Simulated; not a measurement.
# TiO2: B on a Ti site, part 2 of 3

What does B on a Ti site do to the electrons of TiO2 (C2/c host)? The defect is relaxed in a supercell and its densities are compared with the perfect crystal's.

DFT PBE, scalar-relativistic, plane waves, PAW. Earlier steps stand in the parts before.

## (4) The neutral defect

input.yaml

```yaml
crystal:
  lattice:
    - [2.633531, -5.41331, -4.796637]
    - [2.633531, 5.41331, -4.796637]
    - [10.824136, 0.0, 0.0]
  atoms:
    - { symbol: B, position: [0.6933745889, 0.0671225016, 0.3204777311], spin: 0.2 }
    - { symbol: Ti, position: [0.1865618989, 0.5615342703, 0.2507711541] }
    - { symbol: Ti, position: [0.4345837213, 0.3138018209, 0.5054883036] }
    - { symbol: Ti, position: [0.9590548905, 0.8054777427, 0.4968087178] }
    - { symbol: Ti, position: [0.1921416527, 0.5555587141, 0.7524309292] }
    - { symbol: Ti, position: [0.6936666038, 0.0615131173, 0.7462354397] }
    - { symbol: Ti, position: [0.9363095026, 0.7983827733, -0.0021797035] }
    - { symbol: Ti, position: [0.4324747783, 0.3242551334, -0.0119470663] }
    - { symbol: Ti, position: [0.8025050364, 0.4329661318, 0.2495803754] }
    - { symbol: Ti, position: [0.3271203409, 0.9688341929, 0.2290495973] }
    - { symbol: Ti, position: [0.570723011, 0.7029800456, 0.4964894842] }
    - { symbol: Ti, position: [0.0631111601, 0.1904183083, 0.4961994865] }
    - { symbol: Ti, position: [0.309051893, 0.9430106719, 0.7516266782] }
    - { symbol: Ti, position: [0.8096057871, 0.4338171161, 0.7533931876] }
    - { symbol: Ti, position: [0.0239769119, 0.1604478697, 0.0163337695] }
    - { symbol: Ti, position: [0.5562521755, 0.6915447858, -0.0013311288] }
    - { symbol: O, position: [0.7311236858, 0.5851731959, 0.0956103979] }
    - { symbol: O, position: [0.2017695856, 0.1036653323, 0.1106995931] }
    - { symbol: O, position: [0.5458961779, 0.9243543511, 0.3338764327], spin: 0.24 }
    - { symbol: O, position: [0.9793776969, 0.3491631793, 0.3534661101] }
    - { symbol: O, position: [0.2289161395, 0.1132563708, 0.6056402614] }
    - { symbol: O, position: [0.7379739335, 0.6134541293, 0.5884649387] }
    - { symbol: O, position: [0.958767595, 0.3535645033, 0.8660364921] }
    - { symbol: O, position: [0.4756656709, 0.8600813694, 0.8545050967] }
    - { symbol: O, position: [0.7828217692, 0.927474759, 0.4033122419], spin: 0.15 }
    - { symbol: O, position: [0.2752626975, 0.3947461479, 0.3906809444] }
    - { symbol: O, position: [0.523109666, 0.1477006626, 0.6471148096] }
    - { symbol: O, position: [0.0237650513, 0.6369084893, 0.6454653197] }
    - { symbol: O, position: [0.2574181515, 0.3851931029, 0.8934536146] }
    - { symbol: O, position: [0.7724024941, 0.8877685093, 0.8910917847] }
    - { symbol: O, position: [0.0180123795, 0.6244730749, 0.143757632] }
    - { symbol: O, position: [0.5066512141, 0.1615971308, 0.1244015051], spin: 0.2 }
    - { symbol: O, position: [0.6395770858, 0.5281799523, 0.3825934088] }
    - { symbol: O, position: [0.1659056377, 0.0145361355, 0.3979374078] }
    - { symbol: O, position: [0.3993519774, 0.7766599654, 0.6372957291] }
    - { symbol: O, position: [0.8979519456, 0.2723219129, 0.6434608616] }
    - { symbol: O, position: [0.1430796349, 0.0214815968, 0.8919541429] }
    - { symbol: O, position: [0.6327745235, 0.5312715418, 0.8825572792] }
    - { symbol: O, position: [0.8345908408, 0.2074315857, 0.1872921696], spin: 0.06 }
    - { symbol: O, position: [0.4026334454, 0.7743575499, 0.149081493] }
    - { symbol: O, position: [0.8585337633, 0.9503027733, 0.0971922437], spin: 0.2 }
    - { symbol: O, position: [0.3519074199, 0.4893104107, 0.0971284235] }
    - { symbol: O, position: [0.6049873273, 0.2034846452, 0.3815278858], spin: 0.08 }
    - { symbol: O, position: [0.1013509121, 0.7271982965, 0.3500805125] }
    - { symbol: O, position: [0.3639919864, 0.4880618119, 0.5984767434] }
    - { symbol: O, position: [0.8640794506, 0.978277063, 0.6028769537], spin: 0.07 }
    - { symbol: O, position: [0.1170192339, 0.7272736008, 0.8470224911] }
    - { symbol: O, position: [0.6052795035, 0.2320143892, 0.8469539647] }
magnetization:
  spin_polarized: true
basis:
  ecutwfc: 420
  fft_grid_basis: typed
kpoints:
  mp_grid: { grid: [2, 2, 1] }
hamiltonian:
  xc: pbe
  pseudopotentials: { kind: paw }
scf:
  occupations: { method: gaussian, width: 0.05 }
output:
  forces: true
  stress: false
  eigenvalues: true
  bader: true
  write_density: true
  volumetric_format: npy
  populations: true
```

Started as:

```bash
> dft run input.yaml --threads 4 --pin off --max-ram 10240MiB --backend cpu --events-out ev --progress --plain --runs-dir out
```

The log of the run:

```text
Warning: RAYON_NUM_THREADS=4 ignored (pool sized by the plan → 4); use --threads N
[... 10 set-up lines as earlier in the session ...]
Crystal: 48 atoms, lattice volume = 562.112 Å³
Basis set: ecut = 420 eV, 10985 PW (Γ), exchange–correlation on 108×108×150 points (8 copies of the dense FFT grid, shifted against one another)
Bands: 237, of which v1, the nominal top of the filled ones, is band 188 counted from 1 (187 counted from 0)
[... 2 set-up lines as earlier in the session ...]
Magnetic group: BNS 1.1 (UNI 1), of the structure as read, at distance tolerance 8.3e-5 Å
k-points: 4
[... 7 set-up lines as earlier in the session ...]
Initial density: superposition of atomic densities (chi_scale 0.1, normalization cell, long waves kept (reshape's long-wave potential 0.34 eV rms))
Starting moments: Σ|m| = 1.2 μB on 8 of 48 sites
[... 2 set-up lines as earlier in the session ...]
SCF iter   1: F=—  HF=-55866.982433 eV  |F-HF|=—  |Δ(HF+E_count)|=         —  Δρ=4.00e-2 (↑3.73e-2 ↓4.00e-2)  dr2=6.44e1  dr2_m=2.93e-1  M=0.998 μB ∫|m|=1.194 μB  β_m=0.30  ethr=3.10e-3  ⟨swp⟩=4.8  Hψ=6825  notcnv=0  defer=5
Mixer restart at iter 1: flushing history
preconditioner: auto → Resta (q_TF=auto, 2.550 Å⁻¹)  ε∞=8.0  [insulator: Δε(μ)=0.192 eV  Ē_g=9.445 eV  σ=0.050 eV  W_gap=0.99  n_scr=158 (ndim 8)  ℏωp=25.0 eV  f_vac=0.002  D(μ)=0.19/eV (n_scr^D=0)  ε∞_Penn≈8.0]
spin=Collinear: Resta preconditioning applied to the charge; magnetization (m = ρ↑ − ρ↓) channel mixes plain (no charge-response kernel on spin).
SCF iter   2: F=—  HF=-55858.471933 eV  |F-HF|=—  |Δ(HF+E_count)|=    8.51e0  Δρ=2.32e-2 (↑2.13e-2 ↓2.32e-2)  dr2=2.03e1  dr2_m=1.74e-1  M=1.000 μB ∫|m|=1.177 μB  β_m=0.44  ethr=3.10e-3  ⟨swp⟩=2.0  Hψ=3008  notcnv=0  defer=340
SCF iter   3: F=—  HF=-55865.455664 eV  |F-HF|=—  |Δ(HF+E_count)|=    6.98e0  Δρ=1.24e-2 (↑1.24e-2 ↓1.22e-2)  dr2=3.83e0  dr2_m=2.45e-2  M=1.000 μB ∫|m|=1.170 μB  β_m=0.62  ethr=3.10e-3  ⟨swp⟩=2.0  Hψ=2992  notcnv=0  defer=352
SCF iter   4: F=—  HF=-55869.722183 eV  |F-HF|=—  |Δ(HF+E_count)|=    4.27e0  Δρ=7.59e-3 (↑6.78e-3 ↓7.59e-3)  dr2=1.20e0  dr2_m=1.28e-2  M=0.997 μB ∫|m|=1.186 μB  β_m=0.61  ethr=1.02e-3  ⟨swp⟩=2.4  Hψ=3245  notcnv=0  defer=358
SCF iter   5: F=—  HF=-55869.698604 eV  |F-HF|=—  |Δ(HF+E_count)|=   2.36e-2  Δρ=3.41e-3 (↑3.18e-3 ↓3.41e-3)  dr2=3.13e-1  dr2_m=5.47e-3  M=1.000 μB ∫|m|=1.202 μB  β_m=0.69  ethr=3.20e-4  ⟨swp⟩=2.0  Hψ=2663  notcnv=0  defer=358
SCF iter   6: F=—  HF=-55869.731814 eV  |F-HF|=—  |Δ(HF+E_count)|=   3.32e-2  Δρ=2.26e-3 (↑2.16e-3 ↓2.26e-3)  dr2=1.23e-1  dr2_m=6.65e-4  M=1.000 μB ∫|m|=1.223 μB  β_m=0.61  ethr=8.34e-5  ⟨swp⟩=2.2  Hψ=3135  notcnv=0  defer=352
SCF iter   7: F=—  HF=-55869.742705 eV  |F-HF|=—  |Δ(HF+E_count)|=   1.09e-2  Δρ=1.11e-3 (↑7.87e-4 ↓1.11e-3)  dr2=1.54e-2  dr2_m=5.74e-4  M=1.000 μB ∫|m|=1.231 μB  β_m=0.75  ethr=3.27e-5  ⟨swp⟩=2.0  Hψ=2674  notcnv=0  defer=352
SCF iter   8: F=—  HF=-55869.760959 eV  |F-HF|=—  |Δ(HF+E_count)|=   1.83e-2  Δρ=5.89e-4 (↑5.25e-4 ↓5.89e-4)  dr2=7.46e-3  dr2_m=1.50e-4  M=1.000 μB ∫|m|=1.232 μB  β_m=0.75  ethr=4.11e-6  ⟨swp⟩=2.0  Hψ=2916  notcnv=0  defer=352
SCF iter   9: F=—  HF=-55869.764094 eV  |F-HF|=—  |Δ(HF+E_count)|=   3.14e-3  Δρ=3.43e-4 (↑2.78e-4 ↓3.43e-4)  dr2=2.04e-3  dr2_m=8.16e-5  M=1.000 μB ∫|m|=1.230 μB  β_m=0.73  ethr=1.99e-6  ⟨swp⟩=2.0  Hψ=2796  notcnv=0  defer=352
[... 1 line left out ...]
SCF iter  11: F=—  HF=-55869.764611 eV  |F-HF|=—  |Δ(HF+E_count)|=   1.37e-4  Δρ=7.86e-5 (↑6.65e-5 ↓7.86e-5)  dr2=1.15e-4  dr2_m=3.10e-6  M=1.000 μB ∫|m|=1.227 μB  β_m=0.74  ethr=7.79e-8  ⟨swp⟩=2.0  Hψ=2816  notcnv=0  defer=352
SCF iter  12: F=—  HF=-55869.764641 eV  |F-HF|=—  |Δ(HF+E_count)|=   3.02e-5  Δρ=4.48e-5 (↑3.20e-5 ↓4.48e-5)  dr2=2.43e-5  dr2_m=2.19e-6  M=1.000 μB ∫|m|=1.227 μB  β_m=0.79  ethr=3.06e-8  ⟨swp⟩=2.0  Hψ=2824  notcnv=0  defer=352
SCF iter  13: F=—  HF=-55869.764514 eV  |F-HF|=—  |Δ(HF+E_count)|=   1.27e-4  Δρ=2.53e-5 (↑2.09e-5 ↓2.53e-5)  dr2=9.25e-6  dr2_m=5.85e-7  M=1.000 μB ∫|m|=1.227 μB  β_m=0.78  ethr=6.47e-9  ⟨swp⟩=2.0  Hψ=2891  notcnv=0  defer=352
SCF iter  14: F=—  HF=-55869.764515 eV  |F-HF|=—  |Δ(HF+E_count)|=   1.35e-6  Δρ=9.87e-6 (↑9.63e-6 ↓9.87e-6)  dr2=2.26e-6  dr2_m=2.24e-8  M=1.000 μB ∫|m|=1.227 μB  β_m=0.78  ethr=2.47e-9  ⟨swp⟩=2.0  Hψ=2873  notcnv=0  defer=352
SCF iter  15: F=—  HF=-55869.764516 eV  |F-HF|=—  |Δ(HF+E_count)|=   5.28e-7  Δρ=5.38e-6 (↑4.10e-6 ↓5.38e-6)  dr2=5.23e-7  dr2_m=1.82e-8  M=1.000 μB ∫|m|=1.227 μB  β_m=0.81  ethr=6.04e-10  ⟨swp⟩=2.0  Hψ=2696  notcnv=0  defer=352
SCF iter  16: F=—  HF=-55869.764516 eV  |F-HF|=—  |Δ(HF+E_count)|=   1.94e-7  Δρ=3.65e-6 (↑2.73e-6 ↓3.65e-6)  dr2=2.22e-7  dr2_m=1.18e-8  M=1.000 μB ∫|m|=1.227 μB  β_m=0.86  ethr=1.39e-10  ⟨swp⟩=2.0  Hψ=2719  notcnv=0  defer=352
SCF iter  17: F=—  HF=-55869.764516 eV  |F-HF|=—  |Δ(HF+E_count)|=   7.18e-8  Δρ=2.76e-6 (↑2.50e-6 ↓2.76e-6)  dr2=1.66e-7  dr2_m=2.00e-9  M=1.000 μB ∫|m|=1.227 μB  β_m=0.75  ethr=5.93e-11  ⟨swp⟩=2.0  Hψ=2892  notcnv=0  defer=352
SCF iter  18: F=—  HF=-55869.764516 eV  |F-HF|=—  |Δ(HF+E_count)|=   7.74e-9  Δρ=1.87e-6 (↑1.04e-6 ↓1.87e-6)  dr2=4.12e-8  dr2_m=2.68e-9  M=1.000 μB ∫|m|=1.227 μB  β_m=0.66  ethr=2.67e-11  ⟨swp⟩=10.0  Hψ=8897  notcnv=0
SCF iter  19: F=—  HF=-55869.764516 eV  |F-HF|=—  |Δ(HF+E_count)|=  1.46e-10  Δρ=1.17e-6 (↑4.68e-7 ↓1.17e-6)  dr2=1.10e-8  dr2_m=1.30e-9  M=1.000 μB ∫|m|=1.227 μB  β_m=0.63  ethr=1.10e-11  ⟨swp⟩=3.0  Hψ=3619  notcnv=0
SCF iter  20: F=-55869.764516 eV  HF=-55869.764516 eV  |F-HF|=9.97e-10  |Δ(HF+E_count)|=  2.04e-10  Δρ=7.25e-7 (↑2.08e-7 ↓7.25e-7)  dr2=3.39e-9  dr2_m=6.26e-10  M=1.000 μB ∫|m|=1.227 μB  ethr=2.93e-12  ⟨swp⟩=2.0  Hψ=3420  notcnv=0
SCF 1 converged in 20 iterations: F = -55869.764516 eV  dr2 = 3.39e-9
SCF converged after 20 iterations
Magnetization: 1.0000 μB (188.0000 up, 187.0000 down)
Absolute magnetization: 1.2278 μB (∫|ρ↑−ρ↓|, with the PAW one-centre terms)
Spin contamination: 0.0052 ħ² per cell (⟨S²⟩ above its minimum at these occupations)
Per-site moments (μB) at R_I (Å): [(-0.005584885824691236, 0.6052348364246777), (-0.0010605849597237257, 0.7879883223847599), (-0.005666345965703103, 0.7871415658818671), (-0.006540790878118654, 0.7756029904925713), (-0.0009728645945633154, 0.7654058687776024), (-0.00468635589503933, 0.8012132438502876), (-0.0008705315183864783, 0.747944350728535), (-0.0004969768604484753, 0.7570744066913843), (-0.005103935072417423, 0.7880171082474107), (-0.005111576691377422, 0.7398888560008), (-0.015838365838637167, 0.7730077655272848), (-0.002359438038457112, 0.7900151683840254), (-0.0011060908428272742, 0.7812859522818836), (-0.0005049253117615348, 0.7841429775021098), (-0.0023907761048952993, 0.7512881385788431), (-0.0008707109858442748, 0.8001251498406728), (0.003345649035668176, 0.7965208861693633), (0.015589684577820269, 0.7786856025920579), (0.23744431655223602, 0.6286368066025747), (0.008319909660428452, 0.7900151683840254), (0.013211180808879387, 0.8038412618890871), (0.006177484660203741, 0.7730077655272848), (0.0022485630748020355, 0.7841429775021098), (0.003310375795929269, 0.8001251498406728), (0.15432696382638292, 0.6090910735790226), (0.008989810166523692, 0.8004987057370351), (0.03425091761680401, 0.8012132438502876), (0.0014586265867214023, 0.7855504752437058), (0.002129493927628244, 0.7654058687776024), (0.008197990375259518, 0.8053931028724882), (0.0015212406553335705, 0.8076750436964307), (0.006726286857841284, 0.7398888560008), (0.011110624118694588, 0.7880171082474107), (0.034994199605919867, 0.812925765262401), (0.019823900537191404, 0.7809380096934121), (0.003776890168568031, 0.8081261648544599), (0.006971353862820096, 0.7812859522818836), (0.0019244541241242895, 0.8002300065333161), (0.05679273883572312, 0.6274658544773491), (0.008846038857146743, 0.8074568630920216), (0.01808632675829251, 0.747944350728535), (0.0017314332906016416, 0.8044791024061029), (0.07961615304200965, 0.6052348364246777), (0.012890511803503814, 0.7756029904925713), (-5.793365088077295e-5, 0.7871415658818671), (0.06953290091860682, 0.8049862086710001), (0.0027458453783748967, 0.7863552059457438), (0.0020463555698977914, 0.8039337643590219)]
Free energy (F): -55869.764516 eV
Harris-Foulkes:  -55869.764516 eV  (|F-HF|=9.97e-10)
Internal energy: -55869.762971 eV  (E = F + TS)
E sigma→0 (E₀):  -55869.763744 eV
Entropy (-TS):   -0.001545 eV (-0.032 meV/atom)
Fermi energy:    6.654566 eV
--- Per-component energies (eV) ---
  E_band       = -3683.751791
  E_kinetic    = 9724.064412
  E_local      = -28533.069067  (includes V_loc(G=0)·N_el)
  E_nonlocal   = 1583.538530
  E_hartree    = 11037.275730
  E_xc         = -3864.742086
  E_vxc        = -4892.059610  (∫ρ·V_xc dr)
  E_paw        = -20807.969334  (= ΣΔE_a)
  E_vpaw       = -3640.859081  (= ΣTr[D̂ρ^β])
  E_aug_tail   = 0.080622  (compensation charges beyond the density's cutoff)
  E_ewald      = -25008.941778
  E_smearing   = -0.001545  (= −TS)
  E_closure    = 0.000000  (closes the sum)
  Σ components = -55869.764516   (vs F -55869.764516, Δ=0.00e0)
--- Forces (eV/Å), atoms counted from 1 ---
  atom   1  B     -0.00783961     0.01009752    -0.02295370
  atom   2  Ti     0.00968262    -0.01416534    -0.00177664
  atom   3  Ti    -0.02701708    -0.03998197    -0.02176106
  atom   4  Ti     0.00007408    -0.02196200    -0.02891433
  atom   5  Ti    -0.02308024     0.00064071    -0.01074270
  atom   6  Ti    -0.01454087     0.03715364     0.00321860
  atom   7  Ti    -0.01325275    -0.02170285    -0.00283407
  atom   8  Ti     0.04376645    -0.02996389     0.01833421
  atom   9  Ti     0.00646213     0.00723963     0.03268921
  atom  10  Ti    -0.03418578     0.03436404     0.00086004
  atom  11  Ti     0.02513081     0.00283955     0.01834483
  atom  12  Ti     0.00692756    -0.00317370    -0.03327656
  atom  13  Ti     0.00232977     0.01969220    -0.01655281
  atom  14  Ti    -0.01290268     0.00680026     0.01339065
  atom  15  Ti     0.00025806     0.01738907    -0.01755960
  atom  16  Ti     0.00472779     0.01550678     0.00021589
  atom  17  O     -0.00639727     0.00494191    -0.00526604
  atom  18  O     -0.01725077    -0.00743054    -0.00484286
  atom  19  O     -0.00877405    -0.00045833     0.04728624
  atom  20  O      0.00973364    -0.00808469    -0.00466952
  atom  21  O      0.00257844     0.00107838     0.01022745
  atom  22  O      0.00079441    -0.00728676    -0.00424137
  atom  23  O     -0.01911244     0.00975205    -0.00638463
  atom  24  O      0.00831173    -0.01896152    -0.00122829
  atom  25  O     -0.00085717     0.01825935    -0.00627291
  atom  26  O      0.00140359     0.00138861     0.00512014
  atom  27  O      0.04306882    -0.00765891     0.01624633
  atom  28  O     -0.00061135     0.00862460     0.00324920
  atom  29  O     -0.00961646     0.00790899    -0.00315401
  atom  30  O      0.01715342    -0.01305485    -0.00166056
  atom  31  O      0.00529672     0.01062733    -0.00410286
  atom  32  O     -0.00526684     0.00663162    -0.00403681
  atom  33  O      0.00724219     0.00440923    -0.01422176
  atom  34  O     -0.00494817    -0.00226623     0.00143840
  atom  35  O      0.00033397     0.00109178     0.01435217
  atom  36  O      0.01243637     0.00084705     0.00386440
  atom  37  O      0.00608531    -0.00646516     0.02379098
  atom  38  O      0.00140218     0.00018712    -0.01454079
  atom  39  O     -0.02250633    -0.04271762     0.02583639
  atom  40  O      0.00344982    -0.00844017     0.00380171
  atom  41  O      0.03482449     0.03363824    -0.01292566
  atom  42  O      0.00209558     0.00773052    -0.00019181
  atom  43  O     -0.02091218    -0.02107836    -0.00093420
  atom  44  O     -0.00029868    -0.00155688     0.00300600
  atom  45  O      0.00535572     0.00976452    -0.00416044
  atom  46  O     -0.02192052    -0.00921954     0.00294330
  atom  47  O     -0.00172275     0.00191216     0.00960176
  atom  48  O      0.01209415     0.00512291    -0.00864499
  max |Σ_I F_I| component: 3.31e-5 eV/Å
--- Band table (eV; the first three rows and the last of 8) ---
[... 4 lines left out ...]
--- Löwdin populations: 48 sites ---
  site symbol       q [e]    m [muB]
     0      B      2.4270    -0.0218
     1     Ti     10.6233    -0.0021
     2     Ti     10.6340    -0.0112
     3     Ti     10.6386    -0.0140
     4     Ti     10.6259    -0.0018
     5     Ti     10.6313    -0.0090
     6     Ti     10.6577    -0.0021
     7     Ti     10.6517    -0.0010
     8     Ti     10.6051    -0.0097
     9     Ti     10.6336    -0.0119
    10     Ti     10.6049    -0.0311
    11     Ti     10.6307    -0.0046
    12     Ti     10.6344    -0.0024
    13     Ti     10.6360    -0.0011
    14     Ti     10.6056    -0.0051
    15     Ti     10.6334    -0.0016
    16      O      6.6464     0.0042
    17      O      6.6265     0.0184
    18      O      6.4749     0.3464
    19      O      6.6496     0.0099
    20      O      6.6355     0.0156
    21      O      6.6360     0.0079
    22      O      6.6533     0.0026
    23      O      6.6419     0.0039
    24      O      6.4905     0.2277
    25      O      6.6506     0.0105
    26      O      6.6293     0.0407
    27      O      6.6525     0.0014
    28      O      6.6544     0.0026
    29      O      6.6469     0.0093
    30      O      6.6469     0.0017
    31      O      6.4962     0.0083
    32      O      6.6597     0.0135
    33      O      6.6558     0.0400
    34      O      6.6470     0.0243
    35      O      6.6484     0.0042
    36      O      6.6321     0.0078
    37      O      6.6372     0.0023
    38      O      6.5419     0.0826
    39      O      6.6658     0.0104
    40      O      6.4928     0.0208
    41      O      6.6450     0.0020
    42      O      6.5123     0.1160
    43      O      6.6500     0.0155
    44      O      6.6516    -0.0004
    45      O      6.6347     0.0807
    46      O      6.6449     0.0034
    47      O      6.6374     0.0022
  spilling = 0.003570 (of n_electrons = 375.000000)
--- Bader charges: 48 sites ---
  site symbol  charge [e]  shift [e]    m [muB]
     0      B      2.3487     0.0006    -0.0057
     1     Ti      2.2753     0.0036    -0.0014
     2     Ti      2.2807     0.0039    -0.0077
     3     Ti      2.2780     0.0040    -0.0092
     4     Ti      2.2704     0.0041    -0.0013
     5     Ti      2.2704     0.0037    -0.0062
     6     Ti      2.2459     0.0047    -0.0012
     7     Ti      2.2487     0.0047    -0.0006
     8     Ti      2.2527     0.0034    -0.0070
     9     Ti      2.2401     0.0054    -0.0078
    10     Ti      2.2438     0.0035    -0.0227
    11     Ti      2.2725     0.0036    -0.0030
    12     Ti      2.2744     0.0039    -0.0014
    13     Ti      2.2680     0.0038    -0.0007
    14     Ti      2.2691     0.0044    -0.0033
    15     Ti      2.2739     0.0036    -0.0011
    16      O     -1.1392     0.0018     0.0036
    17      O     -1.1158     0.0021     0.0176
    18      O     -1.1388     0.0001     0.3302
    19      O     -1.1360     0.0017     0.0092
    20      O     -1.1285     0.0019     0.0145
    21      O     -1.1243     0.0020     0.0069
    22      O     -1.1362     0.0017     0.0024
    23      O     -1.1365     0.0019     0.0035
    24      O     -1.2208     0.0003     0.2161
    25      O     -1.1418     0.0017     0.0099
    26      O     -1.1166     0.0018     0.0384
    27      O     -1.1479     0.0020     0.0014
    28      O     -1.1370     0.0025     0.0023
    29      O     -1.1398     0.0018     0.0091
    30      O     -1.1390     0.0019     0.0016
    31      O     -0.9678     0.0051     0.0075
    32      O     -1.1382     0.0015     0.0120
    33      O     -1.1377     0.0015     0.0384
    34      O     -1.1244     0.0017     0.0224
    35      O     -1.1391     0.0018     0.0041
    36      O     -1.1227     0.0019     0.0077
    37      O     -1.1324     0.0019     0.0021
    38      O     -1.2651     0.0003     0.0779
    39      O     -1.1493     0.0015     0.0096
    40      O     -0.9614     0.0049     0.0205
    41      O     -1.1394     0.0019     0.0018
    42      O     -1.2727     0.0006     0.1118
    43      O     -1.1327     0.0023     0.0146
    44      O     -1.1467     0.0020    -0.0003
    45      O     -1.1091     0.0016     0.0782
    46      O     -1.1435     0.0022     0.0030
    47      O     -1.1320     0.0019     0.0022
  estimated error of the sums over rays = 5.9e-4 e
```

It took 3.2 min on 4 threads of Arm Neoverse V1, shared host; peak memory 2.9 GiB.

Spin density, up less down.

Spin density, up less down in a lattice plane of the grid's cell (edges 7.70 and 10.82 Å, at 0.062 of the third edge), which holds B and Ti.

Ten even steps from '0' (-8.09 × 10⁻³ e/Å³) to '9' (27.54 × 10⁻³ e/Å³):
```
222222222222222222
223322222222222222
222322222222222222
222222222221112222
222222222221001222
222222222322111222
222332222342111232
222274222232223333
222223222222223652
222222222222112232
222322222222222222
249483212211124322
225732223420011122
222222222420001221
222222222221111222
222222122212112222
223632222222222222
222273222222222222
222233222222222222
222222222222222222
```
Columns run along the first of these edges and rows up along the second, over one cell in 18 and 20 even steps from the bottom left corner. Atoms in the plane (fractional): B at (0.69, 0.32), Ti at (0.69, 0.75).

**What does the spin density show?**

The supercell carries 1.0 μB. The unpaired spin is localised: about 70 % lies on the atoms within 3.2 Å of the site, which are 25 % of all atoms; mostly on one O atom 1.4 Å from the site (35 %), one O atom 2.0 Å from the site (20 %), one O atom 2.0 Å from the site (10 %) and one O atom 4.3 Å from the site (10 %).

Density of the defect cell less that of the perfect one in a lattice plane of the grid's cell (edges 7.70 and 10.82 Å, at 0.062 of the third edge), which holds B and Ti.

Ten even steps from ' ' (-8.94 e/Å³) to '@' (1.81 e/Å³):
```
%%%%%%%%%%%%%%%%%%%%%%%%%%%%%%%%%%%%
%%%%%%##%%%%%%%%%%%%%%%%%%%%%%%%%%%%
%%%%%%%%%%%%%%%%%%%%%%%%%%%%%%%%%%%%
%%%%%%%%%%%%%%%%%%%%%%%%##%%%%%%%%%%
%%%%%%%%%%%%%%%%%%%%%%%%%%%%%%%%%%%%
%%%%%%%%%%%%%%%%%%%%%%%%%%%%%%%%%%%%
%%%%%%%%%%%%%%%%%%%%%%%%%%%%%%%%%%%%
%%%%%%######%%%%%%%%%%%%%%%%%%%%%%%%
%%%%%%%%%%%%%%%%%%%%%%%%%%%%%%%%%%%%
%%%%%%%%%%%%%%%%%%%%%%%%%%%%%%%%%%%%
%%%%%%%%%%%%%%%%%%%%%%%%%%%%%%%%%%%%
%%##**%%@@%%%%%%%%%%%%%%%%%%%%%%%%%%
%%%%####%%%%%%%%%%%%%%%%%%%%%%%%%%%%
%%%%%%%%%%%%%%%%%%%%%%**==**%%%%%%%%
%%%%%%%%%%%%%%%%%%%%%%++    **%%%%%%
%%%%%%%%%%%%@@@@%%######++--**%%%%%%
%%%%%%@@####%%%%%%####%%%%%%####%%%%
%%%%%%@@####%%%%%%%%%%%%%%%%%%####%%
@@%%%%%%%%%%%%%%%%%%%%%%%%%%%%%%##%%
%%%%%%%%%%%%%%%%%%%%%%%%%%%%%%%%%%%%
```
Columns run along the first of these edges and rows up along the second, over one cell in 18 and 20 even steps from the bottom left corner. Atoms in the plane (fractional): B at (0.69, 0.32), Ti at (0.69, 0.75).

[end of part 2 of 3]
